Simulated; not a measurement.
# Bi2Se3: element swaps in one structure, part 2 of 3

The structure type of Bi2Se3 is kept and its elements are changed: Se → Br. Wanted are volume, gap and formation energy of each.

DFT PBEsol, scalar-relativistic, plane waves, PAW. Earlier steps stand in the parts before.

### 4 Coarse relaxation (Bi2Br3)

The input, input.yaml:

```yaml
crystal:
  lattice:
    - [2.0651326477, 1.19230489, 9.5362756129]
    - [-2.0651326477, 1.19230489, 9.5362756129]
    - [0.0, -2.3846097801, 9.5362756129]
  atoms:
    - { symbol: Bi, position: [0.4002545612, 0.4002545612, 0.4002545612] }
    - { symbol: Bi, position: [0.5997454388, 0.5997454388, 0.5997454388] }
    - { symbol: Br, position: [0.0, 0.0, 0.0] }
    - { symbol: Br, position: [0.2116245805, 0.2116245805, 0.2116245805] }
    - { symbol: Br, position: [0.7883754195, 0.7883754195, 0.7883754195] }
basis:
  ecutwfc: 420
kpoints:
  mp_grid: { grid: [6, 6, 6] }
hamiltonian:
  xc: pbesol
scf:
  occupations: { method: gaussian, width: 0.1 }
output:
  forces: true
  stress: true
  eigenvalues: true
relax:
  adjacent_minimum: "off"
  f_tol: 0.05
  max_steps: 60
  cell: { stress_tol: 0.5 }
```

Started as:

```console
$ dft run input.yaml --threads 1 --pin off --max-ram 2560MiB --backend cpu --events-out ev --progress --plain --runs-dir out
```

Log:

```text
Warning: RAYON_NUM_THREADS=1 ignored (pool sized by the plan → 1); use --threads N
basis.fft_grid_basis auto: the FFT boxes are laid along the combinations [[1, 0, -1], [0, 1, -1], [0, 0, 1]] of the cell's own vectors, 4.130, 4.130 and 9.830 Å long. The dense box has 30×30×72 points. Along the cell's own vectors, as sized, it would have 72×72×72, 5.76 times as many. Of the 12 symmetry operations that the crystal satisfies within crystal.symmetry.tolerance (time reversal apart; of a slab, those that keep its plane) the dense box along the cell's own vectors carries 12, and the one as laid loses 8 of those. basis.fft_grid_basis: typed keeps the cell's own vectors: state it where this run's energies or levels are differenced outside the engine with another run's, or held beside a run that keeps those vectors.
Engine: dft, x86_64-unknown-linux-gnu
Pseudopotentials: kind: paw
Pseudopotential: Bi, paw, valence charge 15, recommended cutoff 420 eV (normal), Bi.paw
Pseudopotential: Br, paw, valence charge 7, recommended cutoff 420 eV (normal), Br.paw
Functional definition: PBEsol
  exchange = pbesol_x
  correlation = pbesol_c
Crystal: 5 atoms, lattice volume = 140.885 Å³
Basis set: ecut = 420 eV, 2731 PW (Γ), FFT grids on a1−a3, a2−a3, a3, exchange–correlation on 60×60×144 points (8 copies of the dense FFT grid, shifted against one another)
Bands: 31, of which v1, the nominal top of the filled ones, is band 26 counted from 1 (25 counted from 0)
Symmetry: 12 space group operations
Space group: R-3m (ITA 166), of the structure as read, at distance tolerance 5.2e-5 Å
k-points: 32 of 216
Non-local potential: Bi, projectors of the file, l = 0: 2, l = 1: 2, l = 2: 2, l = 3: 2
Non-local potential: Br, projectors of the file, l = 0: 2, l = 1: 2, l = 2: 2
PAW form: soft (Blöchl's): semilocal exchange-correlation on the pseudo side does not see the compensation charge
PAW frozen core: Bi, regenerated for the run's functional, and the local potential with it (the file was generated under x = pbe(κ = 0.804, μ = 0.2195149727645171), c = pbe(β = 0.06672455060314922))
PAW frozen core: Br, regenerated for the run's functional, and the local potential with it (the file was generated under x = pbe(κ = 0.804, μ = 0.2195149727645171), c = pbe(β = 0.06672455060314922))
PAW one-centre angular grid: Bi, 590 points (default); XC on 64 Gauss nodes
PAW one-centre angular grid: Br, 110 points (default); XC on 64 Gauss nodes
Initial density: superposition of atomic densities (neutral atoms: chi_scale 0, normalization atom), corrected by the library's trained network
Initial wavefunctions: pseudopotential atomic-orbital guess
Functional: x = pbesol(κ = 0.804, μ = 0.12345679012345678), c = pbesol(β = 0.046)
SCF iter   1: F=—  HF=-32693.191187 eV  |F-HF|=—  |Δ(HF+E_count)|=         —  Δρ=2.96e-3  dr2=1.82e-2  ethr=1.77e-3  ⟨swp⟩=8.2  Hψ=4783  notcnv=0
preconditioner: auto → Kerker (q_TF=auto, 2.303 Å⁻¹)  [metal: Δε(μ)=0.080 eV  Ē_g=7.169 eV  σ=0.100 eV  W_gap=0.42  n_scr=30 (ndim 8)  ℏωp=15.6 eV  f_vac=0.008  D(μ)=2.44/eV (n_scr^D=4)]
SCF iter   2: F=—  HF=-32693.186946 eV  |F-HF|=—  |Δ(HF+E_count)|=   4.24e-3  Δρ=1.75e-3  dr2=6.43e-3  ethr=3.57e-5  ⟨swp⟩=2.2  Hψ=1744  notcnv=0
SCF iter   3: F=—  HF=-32693.186115 eV  |F-HF|=—  |Δ(HF+E_count)|=   8.31e-4  Δρ=3.82e-4  dr2=5.09e-4  ethr=1.26e-5  ⟨swp⟩=2.1  Hψ=1439  notcnv=0
SCF iter   4: F=—  HF=-32693.186047 eV  |F-HF|=—  |Δ(HF+E_count)|=   6.77e-5  Δρ=1.80e-4  dr2=2.05e-4  ethr=9.98e-7  ⟨swp⟩=2.6  Hψ=1800  notcnv=0
SCF iter   5: F=—  HF=-32693.186029 eV  |F-HF|=—  |Δ(HF+E_count)|=   1.78e-5  Δρ=6.12e-5  dr2=4.78e-5  ethr=4.02e-7  ⟨swp⟩=1.7  Hψ=1058  notcnv=0
SCF iter   6: F=—  HF=-32693.186014 eV  |F-HF|=—  |Δ(HF+E_count)|=   1.56e-5  Δρ=2.19e-5  dr2=4.07e-6  ethr=9.37e-8  ⟨swp⟩=2.2  Hψ=1245  notcnv=0
SCF iter   7: F=—  HF=-32693.186013 eV  |F-HF|=—  |Δ(HF+E_count)|=   2.79e-7  Δρ=1.09e-5  dr2=4.07e-7  ethr=7.98e-9  ⟨swp⟩=2.2  Hψ=1360  notcnv=0
SCF iter   8: F=-32693.186013 eV  HF=-32693.186013 eV  |F-HF|=6.87e-9  |Δ(HF+E_count)|=   6.78e-9  Δρ=3.16e-6  dr2=2.90e-8  ethr=1.96e-10  ⟨swp⟩=7.2  Hψ=4530  notcnv=0
SCF 1 converged in 8 iterations: F = -32693.186013 eV  dr2 = 2.90e-8
relax step   1: F+E_penalty+E_count = -32693.18601338 eV  Δ(F+E_penalty+E_count) = +0.000e0 eV  max|allowed force component| = 1.083e0 eV/Å  Δτ_max = 0.0000 Å  P = +8.559 GPa  Ω = 140.885 Å³  (8 SCF iters, dr2 threshold 1.00e-7 eV, accepted)
Crystal: 5 atoms, lattice volume = 161.218 Å³
Basis set: ecut = 420 eV, 3165 PW (Γ), FFT grids on a1−a3, a2−a3, a3, exchange–correlation on 60×60×144 points (8 copies of the dense FFT grid, shifted against one another)
Initial density: handed on by an earlier stage of this run
Initial wavefunctions: those handed on with the density
iter 1 solved again at ethr=6.31e-4 eV; its pass at ethr=3.10e-3 eV (dr2=3.22e-1 eV) is discarded
SCF iter   1: F=—  HF=-32693.780603 eV  |F-HF|=—  |Δ(HF+E_count)|=         —  Δρ=6.32e-3  dr2=3.12e-1  ethr=6.31e-4  ⟨swp⟩=1.0  Hψ=6194  notcnv=0
preconditioner: auto → LDOS  [metal: Δε(μ)=0.010 eV  Ē_g=6.542 eV  σ=0.100 eV  W_gap=0.06  n_scr=36 (ndim 8)  ℏωp=14.6 eV  f_vac=0.014  D(μ)=4.42/eV (n_scr^D=30)  β→1.0]
SCF iter   2: F=—  HF=-32693.718486 eV  |F-HF|=—  |Δ(HF+E_count)|=   6.21e-2  Δρ=3.48e-3  dr2=3.02e-2  ethr=6.12e-4  ⟨swp⟩=2.1  Hψ=1239  notcnv=0
SCF iter   3: F=—  HF=-32693.715484 eV  |F-HF|=—  |Δ(HF+E_count)|=   3.00e-3  Δρ=1.90e-3  dr2=2.20e-2  ethr=5.91e-5  ⟨swp⟩=2.0  Hψ=1496  notcnv=0
SCF iter   4: F=—  HF=-32693.711118 eV  |F-HF|=—  |Δ(HF+E_count)|=   4.37e-3  Δρ=3.49e-4  dr2=2.02e-4  ethr=4.31e-5  ⟨swp⟩=2.0  Hψ=1263  notcnv=0
SCF iter   5: F=—  HF=-32693.711179 eV  |F-HF|=—  |Δ(HF+E_count)|=   6.15e-5  Δρ=1.16e-4  dr2=2.09e-5  ethr=3.96e-7  ⟨swp⟩=2.1  Hψ=1927  notcnv=0
SCF iter   6: F=—  HF=-32693.711183 eV  |F-HF|=—  |Δ(HF+E_count)|=   3.67e-6  Δρ=2.98e-5  dr2=1.53e-6  ethr=4.10e-8  ⟨swp⟩=2.0  Hψ=1816  notcnv=0
SCF iter   7: F=-32693.711183 eV  HF=-32693.711183 eV  |F-HF|=2.99e-8  |Δ(HF+E_count)|=   4.13e-8  Δρ=5.33e-6  dr2=9.98e-8  ethr=9.80e-10  ⟨swp⟩=7.3  Hψ=4992  notcnv=0
SCF 2 converged in 7 iterations: F = -32693.711183 eV  dr2 = 9.98e-8
relax step   2: F+E_penalty+E_count = -32693.71118293 eV  Δ(F+E_penalty+E_count) = -5.252e-1 eV  max|allowed force component| = 2.756e-1 eV/Å  Δτ_max = 0.1115 Å  P = -0.463 GPa  Ω = 161.218 Å³  energy of the carried Pulay correction = -3.103e-3 eV  (7 SCF iters, dr2 threshold 5.00e-7 eV, accepted)
Crystal: 5 atoms, lattice volume = 160.820 Å³
iter 1 solved again at ethr=4.15e-6 eV; its pass at ethr=3.10e-3 eV (dr2=2.12e-3 eV) is discarded
SCF iter   1: F=—  HF=-32693.730486 eV  |F-HF|=—  |Δ(HF+E_count)|=         —  Δρ=8.48e-4  dr2=1.87e-3  ethr=4.15e-6  ⟨swp⟩=3.8  Hψ=5560  notcnv=0
preconditioner: auto → LDOS  [metal: Δε(μ)=0.018 eV  Ē_g=6.509 eV  σ=0.100 eV  W_gap=0.10  n_scr=36 (ndim 8)  ℏωp=14.6 eV  f_vac=0.014  D(μ)=4.15/eV (n_scr^D=30)  β→1.0]
SCF iter   2: F=—  HF=-32693.730061 eV  |F-HF|=—  |Δ(HF+E_count)|=   4.25e-4  Δρ=4.49e-4  dr2=6.41e-4  ethr=3.66e-6  ⟨swp⟩=2.0  Hψ=1464  notcnv=0
SCF iter   3: F=—  HF=-32693.729908 eV  |F-HF|=—  |Δ(HF+E_count)|=   1.53e-4  Δρ=1.12e-4  dr2=3.32e-5  ethr=1.26e-6  ⟨swp⟩=2.0  Hψ=1459  notcnv=0
SCF iter   4: F=—  HF=-32693.729881 eV  |F-HF|=—  |Δ(HF+E_count)|=   2.75e-5  Δρ=3.30e-5  dr2=5.08e-6  ethr=6.50e-8  ⟨swp⟩=2.0  Hψ=1451  notcnv=0
SCF iter   5: F=-32693.729880 eV  HF=-32693.729880 eV  |F-HF|=2.52e-7  |Δ(HF+E_count)|=   5.40e-7  Δρ=1.06e-5  dr2=3.58e-7  ethr=9.80e-10  ⟨swp⟩=5.6  Hψ=5037  notcnv=0
SCF 3 converged in 5 iterations: F = -32693.729880 eV  dr2 = 3.58e-7
relax step   3: F+E_penalty+E_count = -32693.72987974 eV  Δ(F+E_penalty+E_count) = -1.870e-2 eV  max|allowed force component| = 1.353e-1 eV/Å  Δτ_max = 0.0434 Å  P = +0.035 GPa  Ω = 160.820 Å³  energy of the carried Pulay correction = -3.046e-3 eV  (5 SCF iters, dr2 threshold 5.00e-7 eV, accepted)
[... from here on, the SCF cycles and remarks between the steps are left out ...]
relax step   4: F+E_penalty+E_count = -32693.76028711 eV  Δ(F+E_penalty+E_count) = -3.041e-2 eV  max|allowed force component| = 7.252e-2 eV/Å  Δτ_max = 0.1125 Å  P = +0.284 GPa  Ω = 163.979 Å³  energy of the carried Pulay correction = -3.492e-3 eV  (6 SCF iters, dr2 threshold 5.00e-7 eV, accepted)
relax step   5: F+E_penalty+E_count = -32693.85915920 eV  Δ(F+E_penalty+E_count) = -9.887e-2 eV  max|allowed force component| = 2.010e-1 eV/Å  Δτ_max = 0.1247 Å  P = +0.306 GPa  Ω = 167.571 Å³  energy of the carried Pulay correction = -3.989e-3 eV  (7 SCF iters, dr2 threshold 5.00e-7 eV, accepted)
relax step   6: F+E_penalty+E_count = -32694.10529286 eV  Δ(F+E_penalty+E_count) = -2.461e-1 eV  max|allowed force component| = 3.141e-1 eV/Å  Δτ_max = 0.1943 Å  P = -0.141 GPa  Ω = 173.180 Å³  energy of the carried Pulay correction = -4.742e-3 eV  (6 SCF iters, dr2 threshold 5.00e-7 eV, accepted)
relax step   7: F+E_penalty+E_count = -32694.32310638 eV  Δ(F+E_penalty+E_count) = -2.178e-1 eV  max|allowed force component| = 2.535e-1 eV/Å  Δτ_max = 0.1907 Å  P = -0.128 GPa  Ω = 175.537 Å³  energy of the carried Pulay correction = -5.050e-3 eV  (6 SCF iters, dr2 threshold 5.00e-7 eV, accepted)
relax step   8: F+E_penalty+E_count = -32694.33698752 eV  Δ(F+E_penalty+E_count) = -1.388e-2 eV  max|allowed force component| = 3.148e-1 eV/Å  Δτ_max = 0.1954 Å  P = +0.410 GPa  Ω = 175.224 Å³  energy of the carried Pulay correction = -5.010e-3 eV  (6 SCF iters, dr2 threshold 5.00e-7 eV, accepted)
relax step   9: F+E_penalty+E_count = -32694.38836591 eV  Δ(F+E_penalty+E_count) = -5.138e-2 eV  max|allowed force component| = 6.909e-2 eV/Å  Δτ_max = 0.1499 Å  P = +0.204 GPa  Ω = 172.736 Å³  energy of the carried Pulay correction = -4.683e-3 eV  (6 SCF iters, dr2 threshold 5.00e-7 eV, accepted)
relax step  10: F+E_penalty+E_count = -32694.39897847 eV  Δ(F+E_penalty+E_count) = -1.061e-2 eV  max|allowed force component| = 6.448e-2 eV/Å  Δτ_max = 0.0635 Å  P = +0.104 GPa  Ω = 169.406 Å³  energy of the carried Pulay correction = -4.238e-3 eV  (5 SCF iters, dr2 threshold 2.98e-7 eV, accepted)
relax step  11: F+E_penalty+E_count = -32694.41201474 eV  Δ(F+E_penalty+E_count) = -1.304e-2 eV  max|allowed force component| = 4.944e-2 eV/Å  Δτ_max = 0.0696 Å  P = +0.046 GPa  Ω = 165.734 Å³  energy of the carried Pulay correction = -3.736e-3 eV  (5 SCF iters, dr2 threshold 2.60e-7 eV, accepted)
relax step  12: F+E_penalty+E_count = -32694.43082642 eV  Δ(F+E_penalty+E_count) = -1.881e-2 eV  max|allowed force component| = 3.957e-2 eV/Å  Δτ_max = 0.1616 Å  P = +0.112 GPa  Ω = 157.277 Å³  energy of the carried Pulay correction = -2.534e-3 eV  (8 SCF iters, accepted)
relax step  13: F+E_penalty+E_count = -32694.43211014 eV  Δ(F+E_penalty+E_count) = -1.284e-3 eV  max|allowed force component| = 2.566e-2 eV/Å  Δτ_max = 0.0506 Å  P = -0.063 GPa  Ω = 155.122 Å³  energy of the carried Pulay correction = -2.217e-3 eV  (7 SCF iters, accepted)
relax step  14: F+E_penalty+E_count = -32694.46876076 eV  Δ(F+E_penalty+E_count) = -3.665e-2 eV  max|allowed force component| = 2.435e-2 eV/Å  Δτ_max = 0.0000 Å  P = +0.391 GPa  Ω = 155.122 Å³  stress off target by 5.77e-1 GPa  SCF on the basis re-selected at this cell (its energy is not comparable with the rows above)  (5 SCF iters)
relax step  15: F+E_penalty+E_count = -32694.47203466 eV  Δ(F+E_penalty+E_count) = -3.274e-3 eV  max|allowed force component| = 2.241e-2 eV/Å  Δτ_max = 0.0274 Å  P = -0.080 GPa  Ω = 156.958 Å³  energy of the carried Pulay correction = -2.671e-4 eV  (6 SCF iters, dr2 threshold 5.00e-7 eV, accepted)
iter 1 solved again at ethr=4.87e-7 eV; its pass at ethr=3.10e-3 eV (dr2=2.48e-4 eV) is discarded
SCF iter   1: F=—  HF=-32694.472229 eV  |F-HF|=—  |Δ(HF+E_count)|=         —  Δρ=6.39e-5  dr2=2.94e-7  ethr=4.87e-7  ⟨swp⟩=3.9  Hψ=7899  notcnv=0
eigensolver tolerance schedule: the retry pair's looser diagonalisation over-reported the residual by 843.89 of it (diagonalisation noise at 0.15 of the residual, at the tolerance the schedule requests for it); recorded, not acted on — ethr = c·dr2/N_el stays at c = 1.0e-1
preconditioner: auto → Kerker (q_TF=auto, 2.262 Å⁻¹)  [metal: Δε(μ)=0.094 eV  Ē_g=8.260 eV  σ=0.100 eV  W_gap=0.48  n_scr=28 (ndim 8)  ℏωp=16.0 eV  f_vac=0.035  D(μ)=0.52/eV (n_scr^D=0)]
SCF iter   2: F=—  HF=-32694.472277 eV  |F-HF|=—  |Δ(HF+E_count)|=   4.79e-5  Δρ=3.25e-5  dr2=1.16e-7  ethr=5.76e-10  ⟨swp⟩=3.2  Hψ=2097  notcnv=0
SCF iter   3: F=—  HF=-32694.472293 eV  |F-HF|=—  |Δ(HF+E_count)|=   1.63e-5  Δρ=2.45e-6  dr2=2.04e-8  ethr=2.28e-10  ⟨swp⟩=2.0  Hψ=1318  notcnv=0
SCF iter   4: F=—  HF=-32694.472293 eV  |F-HF|=—  |Δ(HF+E_count)|=   4.07e-8  Δρ=1.08e-6  dr2=6.15e-9  ethr=4.00e-11  ⟨swp⟩=2.0  Hψ=1394  notcnv=0
SCF iter   5: F=-32694.472293 eV  HF=-32694.472293 eV  |F-HF|=3.02e-10  |Δ(HF+E_count)|=   8.12e-9  Δρ=4.59e-7  dr2=8.63e-10  ethr=9.80e-12  ⟨swp⟩=7.0  Hψ=4235  notcnv=0
SCF 16 converged in 5 iterations: F = -32694.472293 eV  dr2 = 8.63e-10
relax step  16: F+E_penalty+E_count = -32694.47229313 eV  Δ(F+E_penalty+E_count) = -2.585e-4 eV  max|allowed force component| = 2.250e-2 eV/Å  Δτ_max = 0.0000 Å  P = -0.082 GPa  Ω = 156.958 Å³  stress off target by 1.13e-1 GPa  SCF on the basis re-selected at this cell (its energy is not comparable with the rows above)  (5 SCF iters)
basis re-selected at this cell: Δ(F+E_penalty+E_count) = -2.585e-4 eV, ΔP = -0.002 GPa vs the last step (what re-selecting the basis moved, of the pressure what is left beyond the Pulay correction that the steps carried, after the strain that the cell walked since its last selection, with what the two solves' SCF thresholds leave and, on support functions, any second-order correction that the steps lacked; it is no measure of the basis error at this ecutwfc). This SCF's stress stands 1.13e-1 GPa from its target on what of the cell is left free (relax.cell.stress_tol is 5.00e-1 GPa) and its largest allowed force component is 2.25e-2 eV/Å (relax.f_tol is 5.00e-2 eV/Å): within both
SCF converged after 5 iterations
Free energy (F): -32694.472293 eV
Harris-Foulkes:  -32694.472293 eV  (|F-HF|=3.02e-10)
Internal energy: -32694.469690 eV  (E = F + TS)
E sigma→0 (E₀):  -32694.470991 eV
Entropy (-TS):   -0.002603 eV (-0.521 meV/atom)
Fermi energy:    7.365714 eV
--- Per-component energies (eV) ---
  E_band       = -317.726634
  E_kinetic    = 1000.760354
  E_local      = -4320.175991  (includes V_loc(G=0)·N_el)
  E_nonlocal   = 1338.243706
  E_hartree    = 1435.232093
  E_xc         = -1083.163478
  E_vxc        = -597.236655  (∫ρ·V_xc dr)
  E_paw        = -27627.589360  (= ΣΔE_a)
  E_vpaw       = -609.782737  (= ΣTr[D̂ρ^β])
  E_aug_tail   = -0.000882  (compensation charges beyond the density's cutoff)
  E_ewald      = -3438.232449
  E_core_change = 0.456315  (= ΣΔE_core)
  E_smearing   = -0.002603  (= −TS)
  E_closure    = 0.000000  (closes the sum)
  Σ components = -32694.472293   (vs F -32694.472293, Δ=0.00e0)
--- Forces (eV/Å), atoms counted from 1 ---
  atom   1  Bi     0.00000000     0.00000000    -0.02249660
  atom   2  Bi    -0.00000000    -0.00000000     0.02249660
  atom   3  Br    -0.00000000     0.00000000     0.00000000
  atom   4  Br     0.00000000     0.00000000    -0.00473906
  atom   5  Br    -0.00000000    -0.00000000     0.00473906
  max |Σ_I F_I| component: 6.78e-32 eV/Å
--- Stress (GPa, compression-positive) ---
       -0.065611       0.000000      -0.000000
        0.000000      -0.065611       0.000000
       -0.000000       0.000000      -0.113376
  P = ⅓ Tr σ = -0.0815 GPa (-0.815 kbar)
--- Band table (eV; the first three rows and the last of 32) ---
  k-point 0: bands = ["-16.3615", "-16.3615", "-16.3569", "-16.3569", "-16.2888", "-16.2888", "-16.2613", "-16.2573", "-16.2573", "-16.2450", "-9.7757", "-8.3340", "-8.2062", "-3.4607", "-3.3260", "2.0678", "2.0678", "3.2132", "3.2588", "3.2588", "3.5438", "3.7061", "3.7061", "4.5962", "5.6341", "6.2989", "6.2989", "8.1822", "9.0279", "9.0279", "12.3359"]
  k-point 1: bands = ["-16.3643", "-16.3604", "-16.3557", "-16.3546", "-16.2907", "-16.2895", "-16.2606", "-16.2592", "-16.2566", "-16.2445", "-9.6887", "-8.3112", "-8.1698", "-3.7124", "-3.4456", "1.7605", "1.9093", "2.8385", "2.9203", "3.3854", "3.6179", "3.6288", "4.3074", "4.4274", "6.0506", "6.8173", "6.9979", "8.1838", "8.6348", "9.0133", "11.9996"]
  k-point 2: bands = ["-16.3691", "-16.3580", "-16.3539", "-16.3499", "-16.2945", "-16.2910", "-16.2668", "-16.2553", "-16.2541", "-16.2445", "-9.4951", "-8.2431", "-8.1214", "-4.2161", "-3.6623", "1.3086", "1.3534", "2.7494", "3.0186", "3.0430", "3.5319", "3.9596", "4.3788", "4.6238", "6.5448", "7.5855", "7.7878", "8.1794", "9.0140", "9.4020", "12.1223"]
  k-point 31: bands = ["-16.3615", "-16.3615", "-16.3568", "-16.3568", "-16.2890", "-16.2890", "-16.2619", "-16.2572", "-16.2572", "-16.2444", "-9.7604", "-8.4635", "-8.0938", "-3.4431", "-3.3340", "2.0693", "2.0693", "3.0581", "3.4444", "3.4444", "3.4529", "3.4529", "3.7964", "4.7291", "5.5441", "6.5591", "6.5591", "7.3932", "8.7327", "8.7327", "11.9154"]
--- Relaxed structure (14 steps of the walk, 14 accepted, 2 SCFs on fresh bases) ---
  F+E_penalty+E_count = -32694.47229313 eV   max|allowed force component| = 2.250e-2 eV/Å   (the final SCF, on the basis selected at the relaxed cell)
  cell:  # Å, volume = 156.9578 Å³
    - [2.420020594579432, 1.3971995417113505, 7.736672739220058]
    - [-2.420020594579432, 1.3971995417113505, 7.736672739220058]
    - [3.6725213439890834e-32, -2.794399083463267, 7.736672739212732]
  atoms:
    - { symbol: Bi, position: [0.38858276791299323, 0.38858276791299323, 0.38858276791299323] }
    - { symbol: Bi, position: [0.6114172320870068, 0.6114172320870068, 0.6114172320870068] }
    - { symbol: Br, position: [1.9403504919712365e-19, 1.9403504919712312e-19, 1.9403504919781908e-19] }
    - { symbol: Br, position: [0.22147174020010374, 0.22147174020010374, 0.22147174020010374] }
    - { symbol: Br, position: [0.7785282597998964, 0.7785282597998964, 0.7785282597998964] }
```

It took 95 s on 1 thread of Intel Xeon Platinum 8488C (Sapphire Rapids), shared host; peak memory 0.53 GiB.

The steps of the relaxation:

| step | energy from step 1 (eV/cell) | largest force component (eV/Å) | pressure (GPa) | volume (Å³) |
| --- | --- | --- | --- | --- |
| 1 | 0.0000 | 1.0826 | 8.56 | 140.89 |
| 2 | -0.5252 | 0.2756 | -0.46 | 161.22 |
| 3 | -0.5439 | 0.1353 | 0.03 | 160.82 |
| 4 | -0.5743 | 0.0725 | 0.28 | 163.98 |
| 5 | -0.6731 | 0.2010 | 0.31 | 167.57 |
| 6 | -0.9193 | 0.3141 | -0.14 | 173.18 |
| 7 | -1.1371 | 0.2535 | -0.13 | 175.54 |
| 8 | -1.1510 | 0.3148 | 0.41 | 175.22 |
| 9 | -1.2024 | 0.0691 | 0.20 | 172.74 |
| 10 | -1.2130 | 0.0645 | 0.10 | 169.41 |
| 11 | -1.2260 | 0.0494 | 0.05 | 165.73 |
| 12 | -1.2448 | 0.0396 | 0.11 | 157.28 |
| 13 | -1.2461 | 0.0257 | -0.06 | 155.12 |
| 14 | -1.2827 | 0.0244 | 0.39 | 155.12 |
| 15 | -1.2860 | 0.0224 | -0.08 | 156.96 |
| 16 | -1.2863 | 0.0225 | -0.08 | 156.96 |

Step 1 is the start. Steps 14, 16 each repeat the geometry before them on a plane-wave basis chosen anew, so the energy can jump there without any move.

Lengths and angles in the start's conventional setting:

|  | before | after | change |
| --- | --- | --- | --- |
| a (Å) | 4.130 | 4.840 | +17.2 % |
| b (Å) | 4.130 | 4.840 | +17.2 % |
| c (Å) | 28.609 | 23.210 | -18.9 % |
| volume (Å³/atom) | 28.18 | 31.39 | +11.4 % |
| shortest distance (Å) | 2.854 | 3.075 | +7.7 % |
| space group (0.01 Å) | R-3m | R-3m | same |

Forces and stress were held to the start's 12 operations: a distortion of lower symmetry was not tested.

(Continued in part 3 of 3.)
